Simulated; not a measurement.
# GaH7OSi2: a spread of methods and bases, part 2 of 2

Gaussian basis; the settings change from run to run.

## 7. HF/aug-cc-pVDZ

This run has coordinates scaled by 1.25, a grid of angular degree 47, a point charge of 0.50 e beside it, relativity set to scalar.

Contents of in.yaml:

```yaml
crystal:
  periodic: [false, false, false]
  atoms:
    - {symbol: Si, position_ang: [-1.185788, 1.722558, 0.206673]}
    - {symbol: O, position_ang: [0.843127, 1.625089, 0.280087]}
    - {symbol: Si, position_ang: [1.953657, -0.141587, 0.055026]}
    - {symbol: Ga, position_ang: [-0.267413, -2.183242, -0.329328]}
    - {symbol: H, position_ang: [-1.786060, 2.737626, -1.220003]}
    - {symbol: H, position_ang: [-1.913837, 2.314011, 1.802271]}
    - {symbol: H, position_ang: [-1.841055, -0.046910, -0.070113]}
    - {symbol: H, position_ang: [3.114572, 0.097442, -1.380705]}
    - {symbol: H, position_ang: [3.011492, -0.342983, 1.573689]}
    - {symbol: H, position_ang: [-0.903132, -2.645343, -2.131410]}
    - {symbol: H, position_ang: [-1.025576, -3.136647, 1.213812]}
basis:
  gaussian: {orbitals: aug-cc-pVDZ, final_grid: {core_spheres: 20, valence_spheres: 16, degree: 47}, point_charges: [{charge: 0.50, position_ang: [5.878, 0.130, -0.944]}]}
hamiltonian: {xc: {name: HF}, pseudopotentials: {relativity: scalar}}
output: {forces: true}
```

Run with:

```bash
dft run in.yaml --threads 4 --pin off --events-out ev --progress --plain --max-ram 10444MiB
```

The program printed (excerpt; [...] marks lines left out):

```text
Functional definition: HF
  name "HF"
  cite "Fock, Z. Phys. 61, 126 (1930) doi:10.1007/BF01340294"
  parent pbe
[...]
1770 factors; integrals over basis functions are off by at most 9.0e-4 eV
[...]
mean field -70638.11169561 eV, -2595.9027245817 hartree, gradient 1.4e-5 eV, S^2 0.000000; 0 other end points of the search recorded, 0 dependent functions left out
[...]
reference -70638.11169561 eV, -2595.9027245817 hartree; 37, 37 occupied and 139, 139 virtual orbitals, 1770 factors
Total energy: -70638.11169561 eV, -2595.9027245817 hartree
Relativity: scalar
Atom 0 at    -1.185788     1.722558     0.206673 Å, force     1.528321    -0.494868    -0.002242 eV/Å
Atom 1 at     0.843127     1.625089     0.280087 Å, force    -2.605127    -3.155717    -0.640935 eV/Å
Atom 2 at     1.953657    -0.141587     0.055026 Å, force    -0.730054     2.024946     0.520944 eV/Å
Atom 3 at    -0.267413    -2.183242    -0.329328 Å, force    -0.836460    -0.806361    -0.163267 eV/Å
Atom 4 at    -1.786060     2.737626    -1.220003 Å, force     1.334641    -1.992871     2.814701 eV/Å
Atom 5 at    -1.913837     2.314011     1.802271 Å, force     1.589533    -1.160725    -3.138475 eV/Å
Atom 6 at    -1.841055    -0.046910    -0.070113 Å, force     1.246464     2.941481     0.464550 eV/Å
Atom 7 at     3.114572     0.097442    -1.380705 Å, force    -1.875493    -0.238821     2.507904 eV/Å
Atom 8 at     3.011492    -0.342983     1.573689 Å, force    -1.853227     0.553513    -2.784293 eV/Å
Atom 9 at    -0.903132    -2.645343    -2.131410 Å, force     1.068574     0.787514     2.658692 eV/Å
Atom 10 at    -1.025576    -3.136647     1.213812 Å, force     1.253942     1.515026    -2.242645 eV/Å
Dipole moment:    -0.697891    -0.319752     0.031448 e Å
```

Wall time 4.6 s (4 threads of Intel Xeon at 2.60GHz, shared host); peak memory 0.57 GiB.

Largest force 4.142 eV/Å, dipole 3.69 D.

## 8. B2GP-PLYP/cc-pVDZ

Contents of in.yaml:

```yaml
crystal:
  periodic: [false, false, false]
  atoms:
    - {symbol: Si, position_ang: [-0.948631, 1.378047, 0.165338]}
    - {symbol: O, position_ang: [0.674502, 1.300071, 0.224070]}
    - {symbol: Si, position_ang: [1.562926, -0.113270, 0.044021]}
    - {symbol: Ga, position_ang: [-0.213930, -1.746594, -0.263462]}
    - {symbol: H, position_ang: [-1.428848, 2.190101, -0.976002]}
    - {symbol: H, position_ang: [-1.531070, 1.851209, 1.441817]}
    - {symbol: H, position_ang: [-1.472844, -0.037528, -0.056091]}
    - {symbol: H, position_ang: [2.491657, 0.077953, -1.104564]}
    - {symbol: H, position_ang: [2.409193, -0.274387, 1.258951]}
    - {symbol: H, position_ang: [-0.722505, -2.116274, -1.705128]}
    - {symbol: H, position_ang: [-0.820461, -2.509317, 0.971050]}
basis:
  gaussian: {orbitals: cc-pVDZ}
hamiltonian: {xc: {name: B2GP-PLYP}}
output: {forces: true}
```

Launched as before.

The program printed (excerpt; [...] marks lines left out):

```text
Functional definition: B2GP-PLYP
  name "B2GP-PLYP"
  cite "Karton, Tarnopolsky, Lamère, Schatz & Martin, J. Phys. Chem. A 112, 12868 (2008) doi:10.1021/jp801805p"
  cite "Becke, Phys. Rev. A 38, 3098 (1988) doi:10.1103/PhysRevA.38.3098"
  cite "Lee, Yang & Parr, Phys. Rev. B 37, 785 (1988) doi:10.1103/PhysRevB.37.785"
[...]
1115 factors; integrals over basis functions are off by at most 9.3e-4 eV
[...]
mean field -70261.83053211 eV, -2582.0746468759 hartree, gradient 2.2e-6 eV, S^2 0.000000; 0 other end points of the search recorded, 0 dependent functions left out
20 core orbitals not correlated: weight in the atoms' cores, before any rotation towards them, 1.000 or more for the frozen orbitals, at most 0.000 for the correlated occupied ones
reference -70261.83068431 eV, -2582.0746524690 hartree; 17, 17 occupied and 75, 75 virtual orbitals, 1115 factors
[...]
Atom 1 at     0.674502     1.300071     0.224070 Å, force     0.741155     0.904311     0.171780 eV/Å
Atom 2 at     1.562926    -0.113270     0.044021 Å, force     0.825207    -0.981444    -0.119336 eV/Å
Atom 3 at    -0.213930    -1.746594    -0.263462 Å, force    -0.069430    -0.191681    -0.028596 eV/Å
Atom 4 at    -1.428848     2.190101    -0.976002 Å, force    -0.031663     0.028217    -0.040169 eV/Å
Atom 5 at    -1.531070     1.851209     1.441817 Å, force    -0.035183     0.015338     0.043123 eV/Å
Atom 6 at    -1.472844    -0.037528    -0.056091 Å, force    -0.018377     0.036362     0.004445 eV/Å
Atom 7 at     2.491657     0.077953    -1.104564 Å, force     0.035519    -0.003583    -0.043173 eV/Å
Atom 8 at     2.409193    -0.274387     1.258951 Å, force     0.030361    -0.016902     0.042825 eV/Å
Atom 9 at    -0.722505    -2.116274    -1.705128 Å, force     0.008990    -0.004980     0.017191 eV/Å
Atom 10 at    -0.820461    -2.509317     0.971050 Å, force     0.008833    -0.001720    -0.017230 eV/Å
Dipole moment:    -0.101454     0.107619     0.010755 e Å
```

It took 4.6 s on 4 threads of Intel Xeon at 2.60GHz, shared host; peak memory 0.32 GiB.

Largest force 1.511 eV/Å, dipole 0.71 D.

## 9. r2SCAN0/pcseg-2

Set apart from the defaults: finite nuclei.

Changes to in.yaml since step 8:

```diff
@@ -15,4 +15,4 @@
 basis:
-  gaussian: {orbitals: cc-pVDZ}
-hamiltonian: {xc: {name: B2GP-PLYP}}
+  gaussian: {orbitals: pcseg-2, nuclear_model: gaussian}
+hamiltonian: {xc: {name: r2SCAN0}}
 output: {forces: true}
```

The command is unchanged.

The program printed (excerpt; [...] marks lines left out):

```text
Functional definition: r2SCAN0
  name "r2SCAN0"
  cite "Bursch, Neugebauer, Ehlert & Grimme, J. Chem. Phys. 156, 134105 (2022) doi:10.1063/5.0086040"
  cite "Furness, Kaplan, Ning, Perdew & Sun, J. Phys. Chem. Lett. 11, 8208 (2020) doi:10.1021/acs.jpclett.0c02405"
  cite "Furness, Kaplan, Ning, Perdew & Sun, J. Phys. Chem. Lett. 11, 9248 (2020) doi:10.1021/acs.jpclett.0c03077"
  parent r2scan
[...]
1512 factors; their error is unknown
[...]
mean field -70294.07751484 eV, -2583.2597016333 hartree, gradient 3.5e-5 eV, S^2 0.000000; 0 other end points of the search recorded, 0 dependent functions left out
[...]
reference -70294.07753274 eV, -2583.2597022912 hartree; 37, 37 occupied and 202, 202 virtual orbitals, 1512 factors
Total energy: -70294.07753274 eV, -2583.2597022912 hartree
Atom 0 at    -0.948631     1.378047     0.165338 Å, force     0.198070     0.051728     0.017488 eV/Å
Atom 1 at     0.674502     1.300071     0.224070 Å, force    -0.225260    -0.300816    -0.057120 eV/Å
Atom 2 at     1.562926    -0.113270     0.044021 Å, force    -0.006748     0.253072     0.035630 eV/Å
Atom 3 at    -0.213930    -1.746594    -0.263462 Å, force    -0.067873    -0.080086    -0.012194 eV/Å
Atom 4 at    -1.428848     2.190101    -0.976002 Å, force     0.040995    -0.088590     0.122483 eV/Å
Atom 5 at    -1.531070     1.851209     1.441817 Å, force     0.051568    -0.053037    -0.138770 eV/Å
Atom 6 at    -1.472844    -0.037528    -0.056091 Å, force     0.054923     0.122519     0.019284 eV/Å
Atom 7 at     2.491657     0.077953    -1.104564 Å, force    -0.090776    -0.034515     0.110819 eV/Å
Atom 8 at     2.409193    -0.274387     1.258951 Å, force    -0.084448    -0.000845    -0.121981 eV/Å
Atom 9 at    -0.722505    -2.116274    -1.705128 Å, force     0.059317     0.041436     0.180012 eV/Å
Atom 10 at    -0.820461    -2.509317     0.971050 Å, force     0.070231     0.089136    -0.155652 eV/Å
Dipole moment:    -0.109629     0.111754     0.011022 e Å
```

It took 6 s on 4 threads of Intel Xeon at 2.60GHz, shared host; peak memory 0.79 GiB.

Largest force 0.380 eV/Å, dipole 0.75 D.

## 10. PBEsol/cc-pVTZ

Changes to in.yaml since step 9:

```diff
@@ -15,4 +15,3 @@
 basis:
-  gaussian: {orbitals: pcseg-2, nuclear_model: gaussian}
-hamiltonian: {xc: {name: r2SCAN0}}
-output: {forces: true}
+  gaussian: {orbitals: cc-pVTZ}
+hamiltonian: {xc: {name: PBEsol}}
```

The command is unchanged.

The program printed:

```text
Functional definition: PBEsol
  name "PBEsol"
  cite "Perdew et al., Phys. Rev. Lett. 100, 136406 (2008) doi:10.1103/PhysRevLett.100.136406"
  cite "Perdew, Burke & Ernzerhof, Phys. Rev. Lett. 77, 3865 (1996) doi:10.1103/PhysRevLett.77.3865"
  parent pbesol
  exchange = pbesol_x
  correlation = pbesol_c
1500 factors; their error is unknown
mean field evaluation 1: about -70196.4330 eV, gradient 6.6e1 eV
mean field evaluation 2: about -70106.9470 eV, gradient 1.8e2 eV
mean field evaluation 4: about -70203.2332 eV, gradient 1.0e1 eV
mean field evaluation 8: about -70203.3768 eV, gradient 2.7e-1 eV
mean field evaluation 16: about -70203.3209 eV, gradient 1.2e-4 eV
mean field -70203.32086063 eV, -2579.9244561080 hartree, gradient 4.1e-5 eV, S^2 0.000000; 0 other end points of the search recorded, 0 dependent functions left out
reference -70203.32091534 eV, -2579.9244581188 hartree; 37, 37 occupied and 202, 202 virtual orbitals, 1500 factors
Total energy: -70203.32091534 eV, -2579.9244581188 hartree
```

Wall time 2 s (4 threads of Intel Xeon at 2.60GHz, shared host); peak memory 0.36 GiB.

## 11. All runs side by side

| level | charge | multiplicity | geometry | functions | energy (eV) | time |
| --- | --- | --- | --- | --- | --- | --- |
| wB97X/def2-TZVPP | 0 | 1 | relaxed | 261 | -70297.918 | 15 s |
| SVWN5/def2-mTZVPP | 1 | 2 | relaxed | 149 | -70126.574 | 13 s |
| PBE0-DH/def2-TZVPD | 0 | 1 | shaken, point charge | 243 | -70272.790 | 39 s |
| PBE-QIDH/aug-cc-pVDZ | 0 | 3 | relaxed, point charge | 176 | -70265.283 | 32 s |
| wB97X-V/def2-mTZVPP | 0 | 1 | relaxed | 149 | -70288.878 | 7 s |
| HF/aug-cc-pVDZ | 0 | 1 | scaled, point charge | 176 | -70638.112 | 4.6 s |
| B2GP-PLYP/cc-pVDZ | 0 | 1 | relaxed | 112 | -70267.298 | 4.6 s |
| r2SCAN0/pcseg-2 | 0 | 1 | relaxed | 239 | -70294.078 | 6 s |
| PBEsol/cc-pVTZ | 0 | 1 | relaxed | 239 | -70203.321 | 2 s |

## 12. Results

What follows sums up all 2 parts.

| quantity | value |
| --- | --- |
| runs | 9 |
| quickest | PBEsol/cc-pVTZ, 2 s |
| slowest | PBE0-DH/def2-TZVPD, 39 s |
| spread of total energies, same state and geometry | 94.6 eV |
| dipole, same state and geometry | 0.71 to 0.75 D |

Run time spans a factor of 19, from PBEsol/cc-pVTZ to PBE0-DH/def2-TZVPD. The jobs differ in tasks and options as well as level. The totals spread over 95 eV; they can't be compared across methods or bases. At the PBE0-D4/def2-TZVP geometry and in the same state, the sound runs without point charges leave forces up to 1.51 eV/Å (B2GP-PLYP/cc-pVDZ). At that geometry and state the dipole changes by 6 % between the lowest and highest value.
